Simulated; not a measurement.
# CH6AlBS: single points with varied inputs

Aim: run CH6AlBS under a spread of inputs, and see what each costs and gives.

Program: an electronic-structure code, Gaussian basis. Level of theory: the settings change from run to run. These are calculated values, not measurements.

**1. The geometry**

The structure was relaxed beforehand with PBE0-D4 in a triple-zeta def2 set.

SMILES `[BH2][AlH][S]C`, 10 atoms, charge 0, spin multiplicity 1.

Atoms are counted from 1 here; the program's logs count them from 0.

Bond lengths: B1–Al2 2.121 Å, B1–H5 1.200 Å, B1–H6 1.200 Å, Al2–S3 2.182 Å, Al2–H7 1.588 Å, S3–C4 1.823 Å, C4–H8 1.089 Å, C4–H9 1.089 Å, C4–H10 1.089 Å. Angles: Al2–B1–H5 122.6°, Al2–B1–H6 122.7°, H5–B1–H6 114.6°, B1–Al2–S3 119.0°, B1–Al2–H7 126.4°, S3–Al2–H7 114.7°, Al2–S3–C4 103.1°, S3–C4–H8 111.5°, S3–C4–H9 107.1°, S3–C4–H10 111.2°, H8–C4–H9 108.5°, H8–C4–H10 109.9°, H9–C4–H10 108.6°.

**2. rPW86-PBE/def2-TZVPP**

Input file in.yaml:

```yaml
crystal:
  periodic: [false, false, false]
  atoms:
    - {symbol: B, position_ang: [-1.183589, 1.057048, -1.116851]}
    - {symbol: Al, position_ang: [0.904646, 1.076109, -0.747081]}
    - {symbol: S, position_ang: [1.745834, -0.383163, 0.639240]}
    - {symbol: C, position_ang: [0.286013, -1.334920, 1.174308]}
    - {symbol: H, position_ang: [-1.676646, 0.423215, -2.008089]}
    - {symbol: H, position_ang: [-1.967136, 1.667270, -0.443895]}
    - {symbol: H, position_ang: [1.965372, 2.066575, -1.390927]}
    - {symbol: H, position_ang: [-0.485847, -0.685422, 1.585124]}
    - {symbol: H, position_ang: [0.617237, -2.015676, 1.957616]}
    - {symbol: H, position_ang: [-0.122686, -1.922237, 0.353353]}
basis:
  gaussian: {orbitals: def2-TZVPP}
hamiltonian: {xc: {name: rPW86-PBE}}
```

On the command line:

```bash
dft run in.yaml --threads 2 --pin off --events-out ev --progress --plain --max-ram 4352MiB
```

Standard output:

```text
Functional definition: rPW86-PBE
  name "rPW86-PBE"
  cite "Murray, Lee & Langreth, J. Chem. Theory Comput. 5, 2754 (2009) doi:10.1021/ct900365q"
  cite "Perdew, Burke & Ernzerhof, Phys. Rev. Lett. 77, 3865 (1996) doi:10.1103/PhysRevLett.77.3865"
  parent pbe
  exchange = rpw86_x
  correlation = pbe_c
1256 factors; their error is unknown
mean field evaluation 1: about -19256.2469 eV, gradient 6.2e1 eV
mean field evaluation 2: about -19242.2925 eV, gradient 8.9e1 eV
mean field evaluation 4: about -19265.8587 eV, gradient 5.2e0 eV
mean field evaluation 8: about -19265.9385 eV, gradient 1.2e-1 eV
mean field evaluation 16: about -19265.9150 eV, gradient 2.5e-4 eV
mean field -19265.91498270 eV, -708.0093167078 hartree, gradient 5.4e-5 eV, S^2 0.000000; 0 other end points of the search recorded, 0 dependent functions left out
reference -19265.91511247 eV, -708.0093214771 hartree; 23, 23 occupied and 207, 207 virtual orbitals, 1256 factors
Total energy: -19265.91511247 eV, -708.0093214771 hartree
```

Wall time 7 s (2 threads of Intel Xeon Platinum 8259CL at 2.50GHz, shared host).

**3. RPA/x2c-TZVPPall**

Set apart from the defaults: correlated electrons set to all.

Edit in.yaml of step 2 so:

```diff
@@ -14,3 +14,4 @@
 basis:
-  gaussian: {orbitals: def2-TZVPP}
-hamiltonian: {xc: {name: rPW86-PBE}}
+  gaussian: {orbitals: x2c-TZVPPall}
+hamiltonian: {xc: {name: HF}}
+correlation: {method: rpa, electrons: all}
```

Same command.

Standard output:

```text
Functional definition: HF
  name "HF"
  cite "Fock, Z. Phys. 61, 126 (1930) doi:10.1007/BF01340294"
  parent pbe
  exchange = exact_x
  correlation = 0
1331 factors; integrals over basis functions are off by at most 8.4e-4 eV
mean field evaluation 1: about -19238.1433 eV, gradient 2.2e1 eV
mean field evaluation 2: about -19238.3730 eV, gradient 2.2e1 eV
mean field evaluation 4: about -19240.2625 eV, gradient 3.2e0 eV
mean field evaluation 8: about -19240.3031 eV, gradient 1.9e-1 eV
mean field -19240.30336140 eV, -707.0681069853 hartree, gradient 5.7e-6 eV, S^2 0.000000; 0 other end points of the search recorded, 0 dependent functions left out
reference -19240.30336140 eV, -707.0681069853 hartree; 23, 23 occupied and 207, 207 virtual orbitals, 1331 factors
Total energy: -19270.69435558 eV, -708.1849554217 hartree
Relativity: scalar
```

Run time: 7.5 s. Hardware: 2 threads of Intel Xeon Platinum 8259CL at 2.50GHz, shared host; peak memory 0.51 GiB.

**4. revPBE/def2-TZVP**

Set apart from the defaults: coordinates scaled by 1.25, finite nuclei.

Input file in.yaml:

```yaml
crystal:
  periodic: [false, false, false]
  atoms:
    - {symbol: B, position_ang: [-1.479486, 1.321310, -1.396063]}
    - {symbol: Al, position_ang: [1.130807, 1.345137, -0.933851]}
    - {symbol: S, position_ang: [2.182292, -0.478954, 0.799051]}
    - {symbol: C, position_ang: [0.357517, -1.668649, 1.467885]}
    - {symbol: H, position_ang: [-2.095808, 0.529019, -2.510111]}
    - {symbol: H, position_ang: [-2.458921, 2.084087, -0.554868]}
    - {symbol: H, position_ang: [2.456715, 2.583219, -1.738659]}
    - {symbol: H, position_ang: [-0.607309, -0.856777, 1.981405]}
    - {symbol: H, position_ang: [0.771547, -2.519595, 2.447020]}
    - {symbol: H, position_ang: [-0.153357, -2.402797, 0.441691]}
basis:
  gaussian: {orbitals: def2-TZVP, nuclear_model: gaussian}
hamiltonian: {xc: {name: revPBE}}
```

Launched as before.

Standard output:

```text
Functional definition: revPBE
  name "revPBE"
  cite "Zhang & Yang, Phys. Rev. Lett. 80, 890 (1998) doi:10.1103/PhysRevLett.80.890"
  cite "Perdew, Burke & Ernzerhof, Phys. Rev. Lett. 77, 3865 (1996) doi:10.1103/PhysRevLett.77.3865"
  parameter kappa = 1.245
  parameter beta = 0.06672455060314922
  exchange = pbe_x(kappa = kappa, mu = beta*pi^2/3)
  correlation = pbe_c(beta = beta)
1133 factors; their error is unknown
mean field evaluation 1: about -19227.7922 eV, gradient 4.3e1 eV
mean field evaluation 2: about -19197.0208 eV, gradient 9.7e1 eV
mean field evaluation 4: about -19232.4391 eV, gradient 2.0e1 eV
mean field evaluation 8: about -19233.7001 eV, gradient 1.3e-1 eV
mean field evaluation 16: about -19233.6774 eV, gradient 4.7e-4 eV
mean field -19233.67737218 eV, -706.8246063729 hartree, gradient 2.7e-5 eV, S^2 0.000000; 0 other end points of the search recorded, 0 dependent functions left out
reference -19233.67744051 eV, -706.8246088838 hartree; 23, 23 occupied and 149, 149 virtual orbitals, 1133 factors
Total energy: -19233.67744051 eV, -706.8246088838 hartree
```

Wall time 2.3 s (2 threads of Intel Xeon Platinum 8259CL at 2.50GHz, shared host).

**5. rPW86-PBE/def2-TZVPP**

Set apart from the defaults: charge +1, multiplicity 2, rVV10 dispersion, relativity set to scalar.

Input file in.yaml:

```yaml
crystal:
  periodic: [false, false, false]
  atoms:
    - {symbol: B, position_ang: [-1.183589, 1.057048, -1.116851]}
    - {symbol: Al, position_ang: [0.904646, 1.076109, -0.747081]}
    - {symbol: S, position_ang: [1.745834, -0.383163, 0.639240]}
    - {symbol: C, position_ang: [0.286013, -1.334920, 1.174308]}
    - {symbol: H, position_ang: [-1.676646, 0.423215, -2.008089]}
    - {symbol: H, position_ang: [-1.967136, 1.667270, -0.443895]}
    - {symbol: H, position_ang: [1.965372, 2.066575, -1.390927]}
    - {symbol: H, position_ang: [-0.485847, -0.685422, 1.585124]}
    - {symbol: H, position_ang: [0.617237, -2.015676, 1.957616]}
    - {symbol: H, position_ang: [-0.122686, -1.922237, 0.353353]}
basis:
  gaussian: {orbitals: def2-TZVPP}
total_charge: 1
magnetization: {spin_polarized: true, initial_magnetization: 1}
hamiltonian: {xc: {name: rPW86-PBE}, dispersion: rvv10, pseudopotentials: {relativity: scalar}}
```

Launched as before.

Standard output:

```text
Functional definition: rPW86-PBE+rVV10
  name "rPW86-PBE+rVV10"
  cite "Murray, Lee & Langreth, J. Chem. Theory Comput. 5, 2754 (2009) doi:10.1021/ct900365q"
  cite "Perdew, Burke & Ernzerhof, Phys. Rev. Lett. 77, 3865 (1996) doi:10.1103/PhysRevLett.77.3865"
  cite "Vydrov & Van Voorhis, J. Chem. Phys. 133, 244103 (2010) doi:10.1063/1.3521275"
  cite "Sabatini, Gorni & de Gironcoli, Phys. Rev. B 87, 041108(R) (2013) doi:10.1103/PhysRevB.87.041108"
  parent "pbe"
  exchange = rpw86_x
  correlation = pbe_c + rvv10(6.3, 0.0093)
1256 factors; their error is unknown
mean field evaluation 1: about -19274.4878 eV, gradient 5.6e1 eV
mean field evaluation 2: about -19244.7913 eV, gradient 8.2e1 eV
mean field evaluation 4: about -19285.3966 eV, gradient 2.3e1 eV
mean field evaluation 8: about -19289.3752 eV, gradient 6.8e0 eV
mean field evaluation 16: about -19289.9490 eV, gradient 5.0e-2 eV
mean field evaluation 32: about -19289.8775 eV, gradient 2.6e0 eV
mean field -19289.94900938 eV, -708.8925508977 hartree, gradient 1.0e-5 eV, S^2 0.754394; 5 other end points of the search recorded, 0 dependent functions left out
reference -19289.94913865 eV, -708.8925556483 hartree; 23, 22 occupied and 207, 208 virtual orbitals, 1256 factors
Total energy: -19289.94913865 eV, -708.8925556483 hartree
Relativity: scalar
```

It took 37 s on 2 threads of Intel Xeon Platinum 8259CL at 2.50GHz, shared host; peak memory 0.76 GiB.

⟨S²⟩ 0.754.

**6. B97/def2-mTZVP**

Options: unrestricted orbitals, the search for lower states set to full.

Edit in.yaml of step 5 so:

```diff
@@ -14,5 +14,5 @@
 basis:
-  gaussian: {orbitals: def2-TZVPP}
-total_charge: 1
-magnetization: {spin_polarized: true, initial_magnetization: 1}
-hamiltonian: {xc: {name: rPW86-PBE}, dispersion: rvv10, pseudopotentials: {relativity: scalar}}
+  gaussian: {orbitals: def2-mTZVP}
+magnetization: {spin_polarized: true, initial_magnetization: 0}
+hamiltonian: {xc: {name: B97}}
+scf: {lower_state_search: full}
```

The command is unchanged.

Standard output:

```text
Functional definition: B97
  name "B97"
  cite "Becke, J. Chem. Phys. 107, 8554 (1997) doi:10.1063/1.475007"
  parameter cx = 0.1943
  parameter cx0 = 0.8094
  parameter cx1 = 0.5073
  parameter cx2 = 0.7481
  parameter css0 = 0.1737
  parameter css1 = 2.3487
  parameter css2 = -2.4868
  parameter cos0 = 0.9454
  parameter cos1 = 0.7471
  parameter cos2 = -4.5961
  exchange = spin_sum(e_x_unif_s*poly(b97_u_x, cx0, cx1, cx2)) + cx*exact_x
  correlation = spin_sum(e_c_pw_same_spin*poly(b97_u_same, css0, css1, css2))
      + integral(e_c_pw_opposite_spin*poly(b97_u_opposite, cos0, cos1, cos2))
952 factors; integrals over basis functions are off by at most 1.1e-3 eV
mean field evaluation 1: about -19235.6657 eV, gradient 3.2e1 eV
mean field evaluation 2: about -19235.8115 eV, gradient 3.2e1 eV
mean field evaluation 4: about -19240.7247 eV, gradient 4.8e0 eV
mean field evaluation 8: about -19240.8697 eV, gradient 2.7e-1 eV
mean field evaluation 16: about -19240.8702 eV, gradient 3.5e-5 eV
mean field -19240.87018540 eV, -707.0889373832 hartree, gradient 3.6e-5 eV, S^2 0.000000; 0 other end points of the search recorded, 0 dependent functions left out
reference -19240.87021715 eV, -707.0889385499 hartree; 23, 23 occupied and 77, 77 virtual orbitals, 952 factors
Total energy: -19240.87021715 eV, -707.0889385499 hartree
```

Run time: 8.5 s. Hardware: 2 threads of Intel Xeon Platinum 8259CL at 2.50GHz, shared host.

⟨S²⟩ 0.000.

**7. r2SCANh/def2-mTZVP**

Options: D3(BJ) dispersion.

Edit in.yaml of step 6 so:

```diff
@@ -15,4 +15,3 @@
   gaussian: {orbitals: def2-mTZVP}
-magnetization: {spin_polarized: true, initial_magnetization: 0}
-hamiltonian: {xc: {name: B97}}
-scf: {lower_state_search: full}
+hamiltonian: {xc: {name: r2SCANh}, dispersion: d3bj}
+output: {forces: true}
```

Launched as before.

Standard output:

```text
Warning: the engine holds no damping parameters fitted to this dispersion correction and functional, so the run takes those fitted to r2scanh beside the three-body term, which d3bj leaves out (hamiltonian.dispersion, under Limitations)
Functional definition: r2SCANh
  name "r2SCANh"
  cite "Bursch, Neugebauer, Ehlert & Grimme, J. Chem. Phys. 156, 134105 (2022) doi:10.1063/5.0086040"
  cite "Furness, Kaplan, Ning, Perdew & Sun, J. Phys. Chem. Lett. 11, 8208 (2020) doi:10.1021/acs.jpclett.0c02405"
  cite "Furness, Kaplan, Ning, Perdew & Sun, J. Phys. Chem. Lett. 11, 9248 (2020) doi:10.1021/acs.jpclett.0c03077"
  parent r2scan
  parameter a = 0.1
  parameter k0 = 0.174
  parameter k1 = 0.065
  parameter a1 = 4.9479
  exchange = (1 - a)*r2scan_x(k0 = k0, k1 = k1, a1 = a1) + a*exact_x
  correlation = r2scan_c
952 factors; integrals over basis functions are off by at most 1.1e-3 eV
mean field evaluation 1: about -19235.4216 eV, gradient 4.6e1 eV
mean field evaluation 2: about -19232.9207 eV, gradient 5.3e1 eV
mean field evaluation 4: about -19240.5791 eV, gradient 1.3e0 eV
mean field evaluation 8: about -19240.6379 eV, gradient 5.0e-2 eV
mean field evaluation 16: about -19240.6379 eV, gradient 2.5e-5 eV
mean field -19240.63788166 eV, -707.0804003784 hartree, gradient 2.5e-5 eV, S^2 0.000000; 0 other end points of the search recorded, 0 dependent functions left out
the calculation of the forces begins
reference -19240.63789550 eV, -707.0804008869 hartree; 23, 23 occupied and 77, 77 virtual orbitals, 952 factors
Total energy: -19240.70163919 eV, -707.0827434244 hartree
Atom 0 at    -1.183589     1.057048    -1.116851 Å, force    -0.073558    -0.003724    -0.006980 eV/Å
Atom 1 at     0.904646     1.076109    -0.747081 Å, force    -0.014210     0.057021    -0.063171 eV/Å
Atom 2 at     1.745834    -0.383163     0.639240 Å, force     0.332827     0.150699    -0.060141 eV/Å
Atom 3 at     0.286013    -1.334920     1.174308 Å, force    -0.246211    -0.172605     0.107641 eV/Å
Atom 4 at    -1.676646     0.423215    -2.008089 Å, force     0.016447     0.050685     0.066315 eV/Å
Atom 5 at    -1.967136     1.667270    -0.443895 Å, force     0.036982    -0.048448    -0.057757 eV/Å
Atom 6 at     1.965372     2.066575    -1.390927 Å, force     0.003092    -0.008959     0.009863 eV/Å
Atom 7 at    -0.485847    -0.685422     1.585124 Å, force     0.011273    -0.064483    -0.008130 eV/Å
Atom 8 at     0.617237    -2.015676     1.957616 Å, force    -0.057389     0.026988    -0.048984 eV/Å
Atom 9 at    -0.122686    -1.922237     0.353353 Å, force    -0.009253     0.012825     0.061344 eV/Å
Dipole moment:    -0.426650    -0.080947    -0.009761 e Å
```

Run time: 3.8 s. Hardware: 2 threads of Intel Xeon Platinum 8259CL at 2.50GHz, shared host.

Largest force 0.370 eV/Å, dipole 2.09 D.

(Part 1 of 2 ends here.)
